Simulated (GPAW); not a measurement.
A run of GPAW 26.7.0 is set up as follows.

The input run.py:

```python
from ase import Atoms
from ase.filters import FrechetCellFilter
from ase.io import write
from ase.optimize import BFGS
from gpaw import GPAW, PW, setup_paths

setup_paths.insert(0, '.')

atoms = Atoms(['In', 'In', 'In', 'Se'],
              cell=[[4.803758, 0.0, 0.0],
                    [0.0, 4.803758, 0.0],
                    [0.0, 0.0, 4.803758]],
              scaled_positions=[[0.5, 0.5, 0.0],
                                [0.5, 0.0, 0.5],
                                [0.0, 0.5, 0.5],
                                [0.0, 0.0, 0.0]],
              pbc=True)

calc = GPAW(mode=PW(600),
            xc='PBEsol',
            kpts={'size': (6, 6, 6), 'gamma': True},
            occupations={'name': 'fermi-dirac', 'width': 0.05},
            nbands=37,
            convergence={'density': 1e-05, 'forces': 0.0001},
            maxiter=150,
            txt='gpaw.txt')
atoms.calc = calc
opt = BFGS(FrechetCellFilter(atoms), trajectory='relax.traj', logfile='-')
done = opt.run(fmax=0.02, steps=60)
calc.write('gs.gpw')
write('result.traj', atoms)
print('Converged:', done)
print('Cell:', atoms.cell.cellpar().round(4))
print('Volume:', round(atoms.get_volume(), 4))
print(atoms.get_scaled_positions().round(5))
```

Potentials or basis: PAW data sets generated in the run's folder for this functional, pw.

Command:

```sh
$ gpaw-setup -f PBEsol In Se
$ OMP_NUM_THREADS=1 python run.py
```

**Question.** What does it give for the relaxed volume?

**Answer.** 25.37 Å³/atom.

**Question.** Estimate the band gap on the k mesh.

**Answer.** None (metal or under the smearing width).

Final structure:
```xyz
4
Lattice="4.6645 0.0000 0.0000 0.0000 4.6645 0.0000 0.0000 0.0000 4.6645" Properties=species:S:1:pos:R:3 pbc="T T T"
In    2.3323    2.3323    0.0000
In    2.3323    0.0000    2.3323
In    0.0000    2.3323    2.3323
Se    0.0000    0.0000    0.0000
```

Caveat: the real-space grid changes only in steps as the cell moves.

The PBEsol cell relaxation behind this (4 atoms in its input) needed 2.5 min (wall time) on one thread of Intel Xeon Platinum 8488C (Sapphire Rapids). The host was shared with other jobs.
